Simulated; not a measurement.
**HfSn2S6: properties of a relaxed candidate**

The task, for HfSn2S6: compute bands, density of states and charges, tighten the relaxation and test it by its phonons.

Computed with an electronic-structure code (DFT PBE, scalar-relativistic, plane waves, PAW, unless a step's input says otherwise).

1 further run of the same task is left out (set aside as unsound or not needed).

### 1 The structure to begin with

Symmetry: P-3m1, No. 164, trigonal system. The conventional cell has a = 3.684 Å, b = 3.684 Å, c = 20.417 Å, α = 90.00°, β = 90.00°, γ = 120.00°. Hf (site symmetry -3m) has 6 S at 2.56 Å as nearest neighbours. Sn (site symmetry 3m) is surrounded by 6 S at 2.59 Å. Around S (site symmetry 3m) lie 3 Sn at 2.59 Å. Around S (site symmetry 3m) lie 3 Hf at 2.56 Å.

As a file:

```cif
data_structure
_symmetry_space_group_name_H-M 'P-3m1'
_symmetry_Int_Tables_number 164
_cell_length_a 3.6843
_cell_length_b 3.6843
_cell_length_c 20.4166
_cell_angle_alpha 90.000
_cell_angle_beta 90.000
_cell_angle_gamma 120.000
_cell_volume 240.01
loop_
_atom_site_label
_atom_site_type_symbol
_atom_site_symmetry_multiplicity
_atom_site_Wyckoff_symbol
_atom_site_fract_x
_atom_site_fract_y
_atom_site_fract_z
_atom_site_occupancy
Hf1 Hf 1 a 0.00000 0.00000 0.00000 1
Sn1 Sn 2 c 0.00000 0.00000 0.66817 1
S1 S 2 d 0.33333 0.66667 0.74091 1
S2 S 2 d 0.33333 0.66667 0.07010 1
S3 S 2 d 0.33333 0.66667 0.40456 1
```

The cell was relaxed beforehand at this level, from a generated guess; it needn't be the stable form of this composition. At a tolerance of 0.02 Å it has space group P-3m1 (No. 164); it has 26.67 Å³/atom, an uncorrected energy of -0.78 eV/atom over the elements.

### 2 Electronic structure at the relaxed geometry

Contents of input.yaml:

```yaml
crystal:
  lattice:
    - [3.6843342416, 0.0, 0.0]
    - [-1.8421671208, 3.1907270493, 0.0]
    - [0.0, 0.0, 20.4166457174]
  atoms:
    - { symbol: Hf, position: [0.0, 0.0, 0.0] }
    - { symbol: Sn, position: [0.0, 0.0, 0.6681737232] }
    - { symbol: Sn, position: [0.0, 0.0, 0.3318262768] }
    - { symbol: S, position: [0.3333333333, 0.6666666667, 0.7409116362] }
    - { symbol: S, position: [0.3333333333, 0.6666666667, 0.0701018375] }
    - { symbol: S, position: [0.3333333333, 0.6666666667, 0.4045605087] }
    - { symbol: S, position: [0.6666666667, 0.3333333333, 0.9298981625] }
    - { symbol: S, position: [0.6666666667, 0.3333333333, 0.2590883638] }
    - { symbol: S, position: [0.6666666667, 0.3333333333, 0.5954394913] }
basis:
  ecutwfc: 420
kpoints:
  mp_grid: { grid: [12, 12, 2] }
  band_path:
    path:
      - [[0.0, 0.0, 0.0], [0.5, 0.0, 0.0], [0.33333333, 0.33333333, 0.0], [0.0, 0.0, 0.0], [0.0, 0.0, 0.5], [0.5, 0.0, 0.5], [0.33333333, 0.33333333, 0.5], [0.0, 0.0, 0.5]]
      - [[0.5, 0.0, 0.5], [0.5, 0.0, 0.0]]
      - [[0.33333333, 0.33333333, 0.5], [0.33333333, 0.33333333, 0.0]]
    npoints: 14
hamiltonian:
  xc: pbe
scf:
  occupations: { method: gaussian, width: 0.02 }
  n_extra_bands: 22
output:
  forces: true
  stress: true
  eigenvalues: true
  populations: true
  dos: { projected: true, de: 0.02, nscf_kmesh: { grid: [18, 18, 3] } }
  bader: true
```

Run with:

```sh
$ dft run input.yaml --threads 1 --pin off --max-ram 2560MiB --backend cpu --events-out ev --progress --plain --runs-dir out
```

Log:

```text
Warning: RAYON_NUM_THREADS=1 ignored (pool sized by the plan → 1); use --threads N
scf.n_extra_bands = 22 over 45 filled bands (N_el = 90.0): the run solves 67 bands
Engine: dft, aarch64-unknown-linux-gnu
Pseudopotentials: kind: paw
Pseudopotential: Hf, paw, valence charge 26, recommended cutoff 420 eV (normal), Hf.paw
Pseudopotential: Sn, paw, valence charge 14, recommended cutoff 420 eV (normal), Sn.paw
Pseudopotential: S, paw, valence charge 6, recommended cutoff 420 eV (normal), S.paw
Functional definition: PBE
  parameter kappa = 0.804
  parameter beta = 0.06672455060314922
  exchange = pbe_x(kappa = kappa, mu = beta*pi^2/3)
  correlation = pbe_c(beta = beta)
Crystal: 9 atoms, lattice volume = 240.012 Å³
Basis set: ecut = 420 eV, 4701 PW (Γ), exchange–correlation on 50×50×288 points (8 copies of the dense FFT grid, shifted against one another)
Bands: 67, of which v1, the nominal top of the filled ones, is band 45 counted from 1 (44 counted from 0)
Symmetry: 12 space group operations
Space group: P-3m1 (ITA 164), of the structure as read, at distance tolerance 6.2e-5 Å
k-points: 38 of 288
Non-local potential: Hf, projectors of the file, l = 0: 3, l = 1: 2, l = 2: 2, l = 3: 3
Non-local potential: Sn, projectors of the file, l = 0: 2, l = 1: 2, l = 2: 2, l = 3: 2
Non-local potential: S, projectors of the file, l = 0: 2, l = 1: 2, l = 2: 2
PAW form: soft (Blöchl's): semilocal exchange-correlation on the pseudo side does not see the compensation charge
PAW one-centre angular grid: Hf, 590 points (default); XC on 64 Gauss nodes
PAW one-centre angular grid: Sn, 590 points (default); XC on 64 Gauss nodes
PAW one-centre angular grid: S, 110 points (default); XC on 64 Gauss nodes
Initial density: superposition of atomic densities (neutral atoms: chi_scale 0, normalization atom), corrected by the library's trained network
Initial wavefunctions: pseudopotential atomic-orbital guess
Functional: x = pbe(κ = 0.804, μ = 0.2195149727645171), c = pbe(β = 0.06672455060314922)
SCF iter   1: F=—  HF=-33189.175688 eV  |F-HF|=—  |Δ(HF+E_count)|=         —  Δρ=1.44e-3  dr2=1.07e-2  ethr=1.77e-3  ⟨swp⟩=6.1  Hψ=10881  notcnv=0  defer=238
preconditioner: auto → Resta (q_TF=auto, 2.317 Å⁻¹)  ε∞=2.8  [insulator: Δε(μ)=1.364 eV  Ē_g=16.036 eV  σ=0.020 eV  W_gap=1.00  n_scr=56 (ndim 8)  ℏωp=21.7 eV  f_vac=0.179  D(μ)=0.00/eV (n_scr^D=0)  ε∞_Penn≈2.8]
SCF iter   2: F=—  HF=-33189.174427 eV  |F-HF|=—  |Δ(HF+E_count)|=   1.26e-3  Δρ=8.31e-4  dr2=3.20e-3  ethr=1.19e-5  ⟨swp⟩=2.0  Hψ=4301  notcnv=0  defer=599
SCF iter   3: F=—  HF=-33189.174482 eV  |F-HF|=—  |Δ(HF+E_count)|=   5.46e-5  Δρ=4.44e-4  dr2=2.03e-3  ethr=3.56e-6  ⟨swp⟩=2.0  Hψ=2483  notcnv=0  defer=599
SCF iter   4: F=—  HF=-33189.174379 eV  |F-HF|=—  |Δ(HF+E_count)|=   1.03e-4  Δρ=1.40e-4  dr2=1.93e-4  ethr=2.26e-6  ⟨swp⟩=2.0  Hψ=2309  notcnv=0  defer=599
SCF iter   5: F=—  HF=-33189.174366 eV  |F-HF|=—  |Δ(HF+E_count)|=   1.26e-5  Δρ=6.77e-5  dr2=2.98e-5  ethr=2.15e-7  ⟨swp⟩=2.0  Hψ=2554  notcnv=0  defer=599
SCF iter   6: F=—  HF=-33189.174550 eV  |F-HF|=—  |Δ(HF+E_count)|=   1.83e-4  Δρ=2.83e-5  dr2=3.90e-6  ethr=3.32e-8  ⟨swp⟩=2.0  Hψ=3028  notcnv=0  defer=599
SCF iter   7: F=—  HF=-33189.174550 eV  |F-HF|=—  |Δ(HF+E_count)|=   6.08e-7  Δρ=8.48e-6  dr2=2.30e-7  ethr=4.33e-9  ⟨swp⟩=2.0  Hψ=3051  notcnv=0  defer=599
SCF iter   8: F=—  HF=-33189.174550 eV  |F-HF|=—  |Δ(HF+E_count)|=   1.11e-7  Δρ=6.26e-6  dr2=1.36e-7  ethr=1.11e-10  ⟨swp⟩=13.1  Hψ=14884  notcnv=0
SCF iter   9: F=-33189.174550 eV  HF=-33189.174550 eV  |F-HF|=1.66e-8  |Δ(HF+E_count)|=   2.96e-8  Δρ=2.08e-6  dr2=1.37e-8  ethr=1.11e-10  ⟨swp⟩=4.1  Hψ=7576  notcnv=0
SCF 1 converged in 9 iterations: F = -33189.174550 eV  dr2 = 1.37e-8
NSCF: frozen V_eff on 129 k-points
NSCF: frozen V_eff on 101 k-points
SCF converged after 9 iterations
Free energy (F): -33189.174550 eV
Harris-Foulkes:  -33189.174550 eV  (|F-HF|=1.66e-8)
Internal energy: -33189.174550 eV  (E = F + TS)
E sigma→0 (E₀):  -33189.174550 eV
Fermi energy:    5.847947 eV
--- Per-component energies (eV) ---
  E_band       = -655.841483
  E_kinetic    = 1431.063855
  E_local      = -16350.848601  (includes V_loc(G=0)·N_el)
  E_nonlocal   = -1133.345277
  E_hartree    = 7853.385503
  E_xc         = -1641.654348
  E_vxc        = -975.699348  (∫ρ·V_xc dr)
  E_paw        = -18813.372557  (= ΣΔE_a)
  E_vpaw       = 666.212681  (= ΣTr[D̂ρ^β])
  E_aug_tail   = 0.000008  (compensation charges beyond the density's cutoff)
  E_ewald      = -4534.403133
  E_smearing   = -0.000000  (= −TS)
  E_closure    = 0.000000  (closes the sum)
  Σ components = -33189.174550   (vs F -33189.174550, Δ=0.00e0)
--- Forces (eV/Å), atoms counted from 1 ---
  atom   1  Hf     0.00000000     0.00000000     0.00000000
  atom   2  Sn     0.00000000    -0.00000000     0.00023758
  atom   3  Sn    -0.00000000     0.00000000    -0.00023758
  atom   4  S     -0.00000000    -0.00000000    -0.00884277
  atom   5  S      0.00000000     0.00000000     0.00268349
  atom   6  S      0.00000000    -0.00000000    -0.00851121
  atom   7  S      0.00000000    -0.00000000    -0.00268349
  atom   8  S      0.00000000     0.00000000     0.00884277
  atom   9  S      0.00000000     0.00000000     0.00851121
  max |Σ_I F_I| component: 7.40e-17 eV/Å
--- Stress (GPa, compression-positive) ---
        0.025102       0.000000       0.000000
        0.000000       0.025102      -0.000000
        0.000000      -0.000000       0.022088
  P = ⅓ Tr σ = 0.0241 GPa (0.241 kbar)
--- Band table (eV; the first three rows and the last of 38) ---
  k-point 0: bands = ["-56.7056", "-25.3727", "-25.2669", "-25.2669", "-15.8320", "-15.8320", "-15.8320", "-15.8320", "-15.7929", "-15.7928", "-15.7695", "-15.7695", "-15.7695", "-15.7695", "-8.3981", "-8.3854", "-7.4300", "-6.8054", "-6.7046", "-6.6759", "-6.6692", "-6.6477", "-6.6477", "-6.6434", "-6.6434", "-6.6278", "-5.8874", "-0.0252", "0.1155", "1.3837", "2.6487", "2.6487", "3.9461", "4.1163", "4.4569", "4.4569", "4.4627", "4.4627", "4.7112", "4.8256", "4.8256", "4.8344", "4.8344", "5.2477", "5.2477", "7.1473", "7.3389", "7.3389", "7.4941", "8.1634", "8.7534", "8.7536", "10.3404", "10.3404", "10.3638", "10.3638", "10.9983", "10.9983", "11.0607", "11.3436", "12.7988", "12.9515", "14.1273", "14.2778", "14.2778", "14.3421", "14.3421"]
  k-point 1: bands = ["-56.7056", "-25.3727", "-25.2669", "-25.2669", "-15.8320", "-15.8320", "-15.8320", "-15.8320", "-15.7929", "-15.7928", "-15.7695", "-15.7695", "-15.7695", "-15.7695", "-8.3980", "-8.3855", "-7.4300", "-6.8055", "-6.7049", "-6.6754", "-6.6692", "-6.6477", "-6.6477", "-6.6434", "-6.6434", "-6.6278", "-5.8875", "-0.0196", "0.1086", "1.3870", "2.6487", "2.6487", "3.8428", "4.3032", "4.4569", "4.4569", "4.4627", "4.4627", "4.6183", "4.8255", "4.8255", "4.8345", "4.8345", "5.2477", "5.2477", "7.1959", "7.3389", "7.3389", "7.4481", "8.1677", "8.7533", "8.7537", "10.3414", "10.3414", "10.3628", "10.3628", "10.9984", "10.9984", "11.0609", "11.3436", "12.7678", "13.0008", "14.0196", "14.2801", "14.2801", "14.3392", "14.3392"]
  k-point 2: bands = ["-56.7053", "-25.3706", "-25.2781", "-25.2694", "-15.8356", "-15.8356", "-15.8280", "-15.8280", "-15.7900", "-15.7900", "-15.7723", "-15.7723", "-15.7694", "-15.7694", "-8.3234", "-8.3108", "-7.3591", "-6.7989", "-6.6686", "-6.6508", "-6.6470", "-6.6452", "-6.6435", "-6.6412", "-6.6291", "-6.6225", "-5.9004", "-0.0366", "0.0902", "1.4641", "2.4967", "2.6909", "3.8276", "3.8993", "4.0181", "4.2184", "4.2320", "4.2399", "4.5374", "4.5547", "4.7575", "4.8231", "4.8942", "4.9052", "5.0590", "7.3709", "7.4778", "7.5782", "7.7287", "8.3267", "9.1432", "9.1521", "10.1988", "10.3028", "10.5074", "10.5308", "10.5558", "10.9489", "11.3409", "11.9324", "12.8268", "13.0773", "13.7117", "13.8867", "14.2853", "14.4021", "14.4114"]
  k-point 37: bands = ["-56.6999", "-25.3805", "-25.3805", "-25.3370", "-15.8500", "-15.8500", "-15.8500", "-15.8500", "-15.7706", "-15.7706", "-15.7706", "-15.7706", "-15.7467", "-15.7467", "-6.7112", "-6.7112", "-6.6601", "-6.6507", "-6.6507", "-6.6503", "-6.6317", "-6.1254", "-6.1254", "-6.1243", "-6.1243", "-5.9693", "-5.9693", "-1.8984", "-1.8929", "1.4250", "1.4250", "1.4751", "1.4751", "1.6183", "1.8461", "1.8826", "1.9605", "1.9605", "3.5203", "3.5203", "3.5867", "4.2427", "4.2427", "4.3726", "4.3726", "7.4874", "7.6154", "7.9978", "8.8901", "8.8901", "10.8392", "10.8392", "11.0247", "11.0247", "11.4039", "11.4039", "12.3334", "12.4288", "13.0339", "13.1864", "13.7719", "13.8709", "13.9242", "13.9242", "14.2936", "14.2936", "14.6692"]
--- Löwdin populations: 9 sites ---
  site symbol       q [e]
     0     Hf     25.1898
     1     Sn     13.1974
     2     Sn     13.1974
     3      S      6.3284
     4      S      6.3325
     5      S      6.3283
     6      S      6.3325
     7      S      6.3284
     8      S      6.3283
  spilling = 0.004855 (of n_electrons = 90.000000)
--- Bader charges: 9 sites ---
  site symbol  charge [e]  shift [e]
     0     Hf      2.1571     0.0008
     1     Sn      1.5513     0.0016
     2     Sn      1.5512     0.0016
     3      S     -0.7746     0.0008
     4      S     -1.0795     0.0004
     5      S     -0.7757     0.0008
     6      S     -1.0795     0.0004
     7      S     -0.7746     0.0008
     8      S     -0.7757     0.0008
  estimated error of the sums over rays = 7.7e-4 e
```

Run time: 4.1 min. Hardware: 1 thread of Arm Neoverse V1, shared host; peak memory 1.3 GiB.

By site:

| atom | Löwdin electrons | Bader charge (e) | Bader volume (Å³) |
| --- | --- | --- | --- |
| Hf1 | 25.19 | +2.16 | 12.7 |
| Sn2 | 13.20 | +1.55 | 15.3 |
| Sn3 | 13.20 | +1.55 | 15.3 |
| S4 | 6.33 | -0.77 | 31.5 |
| S5 | 6.33 | -1.08 | 32.2 |
| S6 | 6.33 | -0.78 | 31.6 |
| S7 | 6.33 | -1.08 | 32.2 |
| S8 | 6.33 | -0.77 | 31.5 |
| S9 | 6.33 | -0.78 | 31.6 |

The Löwdin counts miss 0.44 of the 90 electrons, which the atomic orbitals do not span, so they are no charges.

From bands.tsv, the levels nearest the gap at the path's corners, in eV from the valence-band top:

```tsv
point	band 42	band 43	band 44	band 45	band 46	band 47	band 48	band 49
Γ	-0.41	-0.41	0.00	0.00	1.90	2.09	2.09	2.25
M	-0.83	-0.78	-0.59	-0.56	1.22	1.24	1.44	4.01
K	-1.00	-1.00	-0.88	-0.88	2.23	2.38	2.75	3.64
Γ	-0.41	-0.41	0.00	0.00	1.90	2.09	2.09	2.25
A	-0.41	-0.41	0.00	0.00	1.95	2.09	2.09	2.20
L	-0.81	-0.80	-0.59	-0.56	1.20	1.27	1.43	4.01
H	-1.00	-1.00	-0.88	-0.88	2.24	2.37	2.75	3.64
A	-0.41	-0.41	0.00	0.00	1.95	2.09	2.09	2.20
L	-0.81	-0.80	-0.59	-0.56	1.20	1.27	1.43	4.01
M	-0.83	-0.78	-0.59	-0.56	1.22	1.24	1.44	4.01
H	-1.00	-1.00	-0.88	-0.88	2.24	2.37	2.75	3.64
K	-1.00	-1.00	-0.88	-0.88	2.23	2.38	2.75	3.64
```

Highest filled and lowest empty level along the path:

```
distance (1/Å)  highest filled (eV)  lowest empty (eV)
          0.00                 0.00               1.90
          0.28                -0.31               2.05
          0.56                -0.41               1.67
          0.84                -0.54               1.31
          1.07                -0.63               1.31
          1.23                -0.72               1.84
          1.39                -0.76               2.18
          1.55                -0.88               2.23
          1.88                -0.60               2.33
          2.20                -0.31               2.43
          2.53                -0.20               2.19
          2.71                 0.00               1.90
          2.76                 0.00               1.92
          2.80                 0.00               1.94
          2.84                 0.00               1.95
          3.13                -0.32               2.05
          3.41                -0.41               1.68
          3.69                -0.54               1.29
          3.91                -0.63               1.29
          4.07                -0.73               1.84
          4.23                -0.75               2.19
          4.40                -0.88               2.24
          4.72                -0.60               2.33
          5.05                -0.31               2.43
          5.37                -0.20               2.18
          5.54                -0.56               1.20
          5.59                -0.56               1.20
          5.63                -0.56               1.21
          5.68                -0.56               1.22
          5.71                -0.88               2.24
          5.75                -0.88               2.24
          5.80                -0.88               2.23
          5.84                -0.88               2.23
```

Counts of states by energy window (eV from the valence-band top), total and by projection:

| from | to | total | Hf 5d | Sn 5s | Sn 5p | S 3p |
| --- | --- | --- | --- | --- | --- | --- |
| -7 | -6 | 2.23 | 0.00 | 1.12 | 0.01 | 0.81 |
| -6 | -5 | 1.36 | 0.00 | 0.47 | 0.00 | 0.52 |
| -5 | -4 | 2.56 | 0.15 | 0.00 | 0.60 | 1.57 |
| -4 | -3 | 5.80 | 0.61 | 0.02 | 0.75 | 3.94 |
| -3 | -2 | 8.57 | 1.00 | 0.03 | 0.98 | 6.19 |
| -2 | -1 | 6.78 | 0.33 | 0.02 | 0.31 | 5.87 |
| -1 | 0 | 8.29 | 0.10 | 0.01 | 0.08 | 7.93 |
| 0 | 1 | 0.00 | 0.00 | 0.00 | 0.00 | 0.00 |
| 1 | 2 | 2.10 | 0.57 | 0.46 | 0.03 | 0.88 |
| 2 | 3 | 4.44 | 1.36 | 0.95 | 0.07 | 1.84 |
| 3 | 4 | 2.86 | 2.09 | 0.00 | 0.09 | 0.47 |
| 4 | 5 | 3.31 | 0.75 | 0.01 | 1.37 | 0.53 |
| 5 | 6 | 8.22 | 1.28 | 0.01 | 2.90 | 2.05 |
| 6 | 7 | 7.76 | 0.58 | 0.01 | 2.02 | 1.53 |

Below -7 eV lie 54 or so more states.

### 3 Changed: ecutwfc 350 eV, occupations.method tetrahedron_uncorrected, accuracy medium, width left out

Contents of input.yaml:

```yaml
crystal:
  lattice:
    - [3.6843342416, 0.0, 0.0]
    - [-1.8421671208, 3.1907270493, 0.0]
    - [0.0, 0.0, 20.4166457174]
  atoms:
    - { symbol: Hf, position: [0.0, 0.0, 0.0] }
    - { symbol: Sn, position: [0.0, 0.0, 0.6681737232] }
    - { symbol: Sn, position: [0.0, 0.0, 0.3318262768] }
    - { symbol: S, position: [0.3333333333, 0.6666666667, 0.7409116362] }
    - { symbol: S, position: [0.3333333333, 0.6666666667, 0.0701018375] }
    - { symbol: S, position: [0.3333333333, 0.6666666667, 0.4045605087] }
    - { symbol: S, position: [0.6666666667, 0.3333333333, 0.9298981625] }
    - { symbol: S, position: [0.6666666667, 0.3333333333, 0.2590883638] }
    - { symbol: S, position: [0.6666666667, 0.3333333333, 0.5954394913] }
basis:
  ecutwfc: "350 eV"
kpoints:
  mp_grid: { grid: [12, 12, 2] }
hamiltonian:
  xc: pbe
scf:
  occupations: { method: tetrahedron_uncorrected }
output:
  forces: true
  eigenvalues: true
  stress: true
accuracy: medium
```

Run with:

```sh
$ dft run input.yaml --threads 1 --pin off --max-ram 2560MiB --backend cpu --events-out ev --progress --plain --runs-dir out
```

Log, cut to the lines that bear on the results:

```text
Warning: basis.ecutwfc = 350 eV is below the records' recommended 420 eV, and the density's cutoff is lower with it unless basis.ecutrho_ratio is high enough to keep the records' density cutoff: compare with a run at a higher cutoff
Warning: RAYON_NUM_THREADS=1 ignored (pool sized by the plan → 1); use --threads N
[...]
[... 3 set-up lines as earlier in the session ...]
[...]
  atom   2  Sn     0.00000000    -0.00000000     0.00025562
  atom   3  Sn    -0.00000000     0.00000000    -0.00025562
  atom   4  S      0.00000000    -0.00000000    -0.00174538
  atom   5  S     -0.00000000     0.00000000     0.00846817
  atom   6  S     -0.00000000    -0.00000000    -0.00144067
  atom   7  S      0.00000000    -0.00000000    -0.00846817
  atom   8  S      0.00000000     0.00000000     0.00174538
[...]
--- Stress (GPa, compression-positive) ---
        0.069914      -0.000000       0.000000
        0.000000       0.069914      -0.000000
        0.000000      -0.000000       0.061767
  P = ⅓ Tr σ = 0.0672 GPa (0.672 kbar)
--- Band table (eV; the first three rows and the last of 38) ---
[...]
```

Run time: 23 s. Hardware: 1 thread of Arm Neoverse V1, shared host; peak memory 0.58 GiB.

| run | ending | energy change | pressure (GPa) | gap (eV) | force (eV/Å) | cycles | time |
| --- | --- | --- | --- | --- | --- | --- | --- |
| step 2 | converged | 0 | 0.0 | 1.20 | 0.01 | 9 | 4.1 min |
| variant | converged | +3.0 meV/atom (σ→0) | 0.1 | 1.20 | 0.01 | 9 | 23 s |

Changing the cutoff, smearing and accuracy level moves the energy by +3.0 meV/atom (σ→0 values). More than one kind of setting changed, and this run alone doesn't tell their shares apart. The log warns that the cutoff is under what these potentials recommend, so the shift holds truncation error.

[end of part 1 of 3]
